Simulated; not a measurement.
# ClH₃OSiZn: a spread of methods and bases, part 2 of 2

Gaussian basis; the settings change from run to run. Earlier steps stand in the parts before.

## 6. revPBE/ANO-RCC-VTZP

This run has D3(BJ) dispersion, high accuracy.

Input file in.yaml:

```yaml
crystal:
  periodic: [false, false, false]
  atoms:
    - {symbol: Si, position_ang: [-0.558719, 1.023562, 0.338524]}
    - {symbol: O, position_ang: [-0.346416, -0.571740, 0.106146]}
    - {symbol: Zn, position_ang: [0.770339, -1.780793, -0.498529]}
    - {symbol: Cl, position_ang: [2.033482, -3.276727, -1.193349]}
    - {symbol: H, position_ang: [-0.495192, 1.771968, -0.949428]}
    - {symbol: H, position_ang: [0.487969, 1.583894, 1.240437]}
    - {symbol: H, position_ang: [-1.891463, 1.249836, 0.956209]}
basis:
  gaussian: {orbitals: ANO-RCC-VTZP}
hamiltonian: {xc: {name: revPBE}, dispersion: d3bj}
accuracy: high
output: {forces: true}
```

Command:

```bash
> dft run in.yaml --threads 4 --pin off --events-out ev --progress --plain --max-ram 10444MiB
```

What it wrote:

```text
Functional definition: revPBE
  name "revPBE"
  cite "Zhang & Yang, Phys. Rev. Lett. 80, 890 (1998) doi:10.1103/PhysRevLett.80.890"
  cite "Perdew, Burke & Ernzerhof, Phys. Rev. Lett. 77, 3865 (1996) doi:10.1103/PhysRevLett.77.3865"
  parameter kappa = 1.245
  parameter beta = 0.06672455060314922
  exchange = pbe_x(kappa = kappa, mu = beta*pi^2/3)
  correlation = pbe_c(beta = beta)
3633 factors; integrals over basis functions are off by at most 4.6e-9 eV
mean field evaluation 1: about -71408.8917 eV, gradient 9.1e1 eV
mean field evaluation 2: about -71272.7441 eV, gradient 2.6e2 eV
mean field evaluation 4: about -71417.5650 eV, gradient 4.4e1 eV
mean field evaluation 8: about -71420.4347 eV, gradient 2.9e-1 eV
mean field evaluation 16: about -71420.4295 eV, gradient 5.2e-5 eV
mean field -71420.42945573 eV, -2624.6523719921 hartree, gradient 3.6e-8 eV, S^2 0.000000; 0 other end points of the search recorded, 0 dependent functions left out
the calculation of the forces begins
reference -71420.42946224 eV, -2624.6523722315 hartree; 36, 36 occupied and 163, 163 virtual orbitals, 3633 factors
Total energy: -71420.75156471 eV, -2624.6642092791 hartree
Relativity: scalar
Atom 0 at    -0.558719     1.023562     0.338524 Å, force    -0.022161     0.801294     0.078441 eV/Å
Atom 1 at    -0.346416    -0.571740     0.106146 Å, force    -0.058842    -0.893838    -0.050400 eV/Å
Atom 2 at     0.770339    -1.780793    -0.498529 Å, force     0.126035    -0.052661    -0.060914 eV/Å
Atom 3 at     2.033482    -3.276727    -1.193349 Å, force    -0.009194    -0.004461     0.003679 eV/Å
Atom 4 at    -0.495192     1.771968    -0.949428 Å, force     0.002617     0.089950    -0.154812 eV/Å
Atom 5 at     0.487969     1.583894     1.240437 Å, force     0.122324     0.066935     0.112251 eV/Å
Atom 6 at    -1.891463     1.249836     0.956209 Å, force    -0.160779    -0.007221     0.071755 eV/Å
Dipole moment:    -0.008198     0.032670     0.006471 e Å
```

It took 2.4 min on 4 threads of Arm Neoverse V1, shared host; peak memory 1.2 GiB.

Largest force 0.897 eV/Å, dipole 0.16 D.

## 7. r2SCANh/6-31G*

This run has coordinates scaled by 1.05, D3(BJ) dispersion.

Input file in.yaml:

```yaml
crystal:
  periodic: [false, false, false]
  atoms:
    - {symbol: Si, position_ang: [-0.586655, 1.074740, 0.355450]}
    - {symbol: O, position_ang: [-0.363737, -0.600327, 0.111454]}
    - {symbol: Zn, position_ang: [0.808856, -1.869833, -0.523456]}
    - {symbol: Cl, position_ang: [2.135156, -3.440563, -1.253017]}
    - {symbol: H, position_ang: [-0.519951, 1.860567, -0.996899]}
    - {symbol: H, position_ang: [0.512367, 1.663089, 1.302459]}
    - {symbol: H, position_ang: [-1.986036, 1.312327, 1.004020]}
basis:
  gaussian: {orbitals: "6-31G*"}
hamiltonian: {xc: {name: r2SCANh}, dispersion: d3bj}
```

Same command.

What it wrote:

```text
Warning: the engine holds no damping parameters fitted to this dispersion correction and functional, so the run takes those fitted to r2scanh beside the three-body term, which d3bj leaves out (hamiltonian.dispersion, under Limitations)
Functional definition: r2SCANh
  name "r2SCANh"
  cite "Bursch, Neugebauer, Ehlert & Grimme, J. Chem. Phys. 156, 134105 (2022) doi:10.1063/5.0086040"
  cite "Furness, Kaplan, Ning, Perdew & Sun, J. Phys. Chem. Lett. 11, 8208 (2020) doi:10.1021/acs.jpclett.0c02405"
  cite "Furness, Kaplan, Ning, Perdew & Sun, J. Phys. Chem. Lett. 11, 9248 (2020) doi:10.1021/acs.jpclett.0c03077"
  parent r2scan
  parameter a = 0.1
  parameter k0 = 0.174
  parameter k1 = 0.065
  parameter a1 = 4.9479
  exchange = (1 - a)*r2scan_x(k0 = k0, k1 = k1, a1 = a1) + a*exact_x
  correlation = r2scan_c
877 factors; integrals over basis functions are off by at most 1.2e-3 eV
mean field evaluation 1: about -70897.9010 eV, gradient 6.3e1 eV
mean field evaluation 2: about -70837.0748 eV, gradient 1.7e2 eV
mean field evaluation 4: about -70904.5254 eV, gradient 1.6e1 eV
mean field evaluation 8: about -70904.9954 eV, gradient 9.1e-1 eV
mean field evaluation 16: about -70904.9971 eV, gradient 3.8e-5 eV
mean field -70904.99709748 eV, -2605.7105821993 hartree, gradient 3.8e-5 eV, S^2 0.000000; 0 other end points of the search recorded, 0 dependent functions left out
reference -70904.99711073 eV, -2605.7105826860 hartree; 36, 36 occupied and 59, 59 virtual orbitals, 877 factors
Total energy: -70905.03889329 eV, -2605.7121181668 hartree
```

Wall time 2.4 s (4 threads of Arm Neoverse V1, shared host).

## 8. SVWN5/def2-TZVP

Options: relativity set to none.

Input file in.yaml:

```yaml
crystal:
  periodic: [false, false, false]
  atoms:
    - {symbol: Si, position_ang: [-0.558719, 1.023562, 0.338524]}
    - {symbol: O, position_ang: [-0.346416, -0.571740, 0.106146]}
    - {symbol: Zn, position_ang: [0.770339, -1.780793, -0.498529]}
    - {symbol: Cl, position_ang: [2.033482, -3.276727, -1.193349]}
    - {symbol: H, position_ang: [-0.495192, 1.771968, -0.949428]}
    - {symbol: H, position_ang: [0.487969, 1.583894, 1.240437]}
    - {symbol: H, position_ang: [-1.891463, 1.249836, 0.956209]}
basis:
  gaussian: {orbitals: def2-TZVP}
hamiltonian: {xc: {name: SVWN5}, pseudopotentials: {relativity: none}}
output: {forces: true}
```

Same command.

What it wrote:

```text
Functional definition: SVWN5
  name "SVWN5"
  cite "Dirac, Proc. Camb. Phil. Soc. 26, 376 (1930) doi:10.1017/S0305004100016108"
  cite "Slater, Phys. Rev. 81, 385 (1951) doi:10.1103/PhysRev.81.385"
  cite "Vosko, Wilk & Nusair, Can. J. Phys. 58, 1200 (1980) doi:10.1139/p80-159"
  exchange = slater_x
  correlation = vwn5_c
1251 factors; their error is unknown
mean field evaluation 1: about -70743.5320 eV, gradient 9.4e1 eV
mean field evaluation 2: about -70603.9743 eV, gradient 2.7e2 eV
mean field evaluation 4: about -70752.6059 eV, gradient 4.4e1 eV
mean field evaluation 8: about -70755.3555 eV, gradient 4.2e-1 eV
mean field evaluation 16: about -70755.3381 eV, gradient 3.9e-5 eV
mean field -70755.33814770 eV, -2600.2107172372 hartree, gradient 3.9e-5 eV, S^2 0.000000; 0 other end points of the search recorded, 0 dependent functions left out
the calculation of the forces begins
reference -70755.33819290 eV, -2600.2107188981 hartree; 36, 36 occupied and 135, 135 virtual orbitals, 1251 factors
Total energy: -70755.33819290 eV, -2600.2107188981 hartree
Atom 0 at    -0.558719     1.023562     0.338524 Å, force     0.098622    -0.010786    -0.045533 eV/Å
Atom 1 at    -0.346416    -0.571740     0.106146 Å, force     0.337586    -0.559895    -0.199434 eV/Å
Atom 2 at     0.770339    -1.780793    -0.498529 Å, force    -0.032695     0.063306     0.020275 eV/Å
Atom 3 at     2.033482    -3.276727    -1.193349 Å, force    -0.358045     0.411167     0.195784 eV/Å
Atom 4 at    -0.495192     1.771968    -0.949428 Å, force     0.000159     0.069628    -0.135590 eV/Å
Atom 5 at     0.487969     1.583894     1.240437 Å, force     0.105115     0.049444     0.098602 eV/Å
Atom 6 at    -1.891463     1.249836     0.956209 Å, force    -0.150742    -0.022864     0.065896 eV/Å
Dipole moment:     0.008611     0.025280    -0.001699 e Å
```

It took 1.1 s on 4 threads of Arm Neoverse V1, shared host.

Largest force 0.684 eV/Å, dipole 0.13 D.

## 9. wB97X-V/def2-mTZVPP

Options: multiplicity 3, restricted open-shell orbitals, coordinates scaled by 1.12, density fitting with def2-universal-jkfit, the search for lower states set to off.

Input file in.yaml:

```yaml
crystal:
  periodic: [false, false, false]
  atoms:
    - {symbol: Si, position_ang: [-0.625766, 1.146390, 0.379146]}
    - {symbol: O, position_ang: [-0.387986, -0.640349, 0.118884]}
    - {symbol: Zn, position_ang: [0.862779, -1.994488, -0.558353]}
    - {symbol: Cl, position_ang: [2.277500, -3.669934, -1.336551]}
    - {symbol: H, position_ang: [-0.554615, 1.984605, -1.063359]}
    - {symbol: H, position_ang: [0.546525, 1.773961, 1.389290]}
    - {symbol: H, position_ang: [-2.118438, 1.399816, 1.070954]}
basis:
  gaussian: {orbitals: def2-mTZVPP, fitting: {mean_field: def2-universal-jkfit}}
magnetization: {spin_polarized: false, initial_magnetization: 2}
hamiltonian: {xc: {name: wB97X-V}}
scf: {lower_state_search: off}
output: {forces: true}
```

Launched as before.

What it wrote:

```text
Functional definition: wB97X-V
  name "wB97X-V"
  cite "Mardirossian & Head-Gordon, Phys. Chem. Chem. Phys. 16, 9904 (2014) doi:10.1039/C3CP54374A"
  cite "Becke, J. Chem. Phys. 107, 8554 (1997) doi:10.1063/1.475007"
  cite "Vydrov & Van Voorhis, J. Chem. Phys. 133, 244103 (2010) doi:10.1063/1.3521275"
  parameter omega = 0.3/bohr
  parameter cx = 0.167
  parameter cx1 = 0.603
  parameter cx2 = 1.194
  parameter css0 = 0.556
  parameter css1 = -0.257
  parameter cos0 = 1.219
  parameter cos1 = -1.850
  parameter b = 6.0
  parameter c = 0.01
  exchange = spin_sum(e_x_unif_sr(omega)*poly(b97_u_x, 1 - cx, cx1, cx2)) + cx*exact_x_sr(omega) + exact_x_lr(omega)
  correlation = spin_sum(e_c_pw_same_spin*poly(b97_u_same, css0, css1))
      + integral(e_c_pw_opposite_spin*poly(b97_u_opposite, cos0, cos1)) + vv10(b, c)
these checks for a lower state are left out or cut short: stability, starts, cluster_reference, orbital_swaps, neighbouring_geometries, increment
651 factors; integrals over basis functions are off by at most 8.8e-1 eV
651 factors; integrals over basis functions are off by at most 1.0e-5 eV
mean field evaluation 1: about -70896.8630 eV, gradient 5.9e1 eV
mean field evaluation 2: about -70896.8670 eV, gradient 5.9e1 eV
mean field evaluation 4: about -70898.9174 eV, gradient 3.9e1 eV
mean field evaluation 8: about -70905.3260 eV, gradient 9.5e0 eV
mean field evaluation 16: about -70905.6632 eV, gradient 8.0e-5 eV
mean field -70905.66315813 eV, -2605.7350594767 hartree, gradient 2.2e-6 eV, S^2 2.000000; 0 other end points of the search recorded, 0 dependent functions left out
the calculation of the forces begins
reference -70905.66315790 eV, -2605.7350594681 hartree; 37, 35 occupied and 89, 91 virtual orbitals, 651 factors
Total energy: -70905.66315790 eV, -2605.7350594681 hartree
Atom 0 at    -0.625766     1.146390     0.379146 Å, force    -0.552793     1.576757     0.383653 eV/Å
Atom 1 at    -0.387986    -0.640349     0.118884 Å, force    -1.294777     2.939646     0.833028 eV/Å
Atom 2 at     0.862779    -1.994488    -0.558353 Å, force     1.793438    -1.914043    -0.968689 eV/Å
Atom 3 at     2.277500    -3.669934    -1.336551 Å, force    -0.544185     0.618902     0.297181 eV/Å
Atom 4 at    -0.554615     1.984605    -1.063359 Å, force    -0.031988    -1.514405     1.972534 eV/Å
Atom 5 at     0.546525     1.773961     1.389290 Å, force    -1.583255    -1.217549    -1.482166 eV/Å
Atom 6 at    -2.118438     1.399816     1.070954 Å, force     2.213560    -0.489308    -1.035541 eV/Å
Dipole moment:    -0.874296     1.407179     0.512915 e Å
Checks for a lower state left out: stability, starts, cluster_reference, orbital_swaps, neighbouring_geometries, increment
```

Run time: 7.5 s. Hardware: 4 threads of Arm Neoverse V1, shared host.

Largest force 3.318 eV/Å, dipole 8.33 D.

## 10. All runs side by side

```tsv
level	charge	multiplicity	geometry	functions	energy (eV)	time
B97M-V/def2-TZVPP	0	1	relaxed	221	-70905.077	8 s
B3LYP/def2-TZVPP	0	1	relaxed	221	-70923.187	4.1 s
B97M-V/x2c-TZVPPall	1	2	relaxed	221	-71398.181	71 s
revPBE0/cc-pVTZ	0	3	scaled	208	-70908.529	33 s
revPBE/ANO-RCC-VTZP	0	1	relaxed	199	-71420.752	2.4 min
r2SCANh/6-31G*	0	1	scaled	95	-70905.039	2.4 s
SVWN5/def2-TZVP	0	1	relaxed	171	-70755.338	1.1 s
wB97X-V/def2-mTZVPP	0	3	scaled	126	-70905.663	7.5 s
```

## 11. Results

This closing draws on all 2 parts.

| quantity | value |
| --- | --- |
| runs | 8 |
| quickest | SVWN5/def2-TZVP, 1.1 s |
| slowest | revPBE/ANO-RCC-VTZP, 2.4 min |
| spread of total energies, same state and geometry | 665.4 eV |
| dipole, same state and geometry | 0.07 to 0.16 D |

revPBE/ANO-RCC-VTZP took 131 times as long as SVWN5/def2-TZVP. The jobs differ in tasks and options as well as level. The totals spread over 665 eV; they can't be compared across methods or bases. Some of these runs are scalar-relativistic and others not, which shifts the totals of all-electron atoms past neon by eV; core potentials, where a basis has them, take the core out of the total altogether. At the PBE0-D4/def2-TZVP geometry and in the same state, runs without warnings or point charges leave forces up to 0.90 eV/Å (revPBE/ANO-RCC-VTZP).
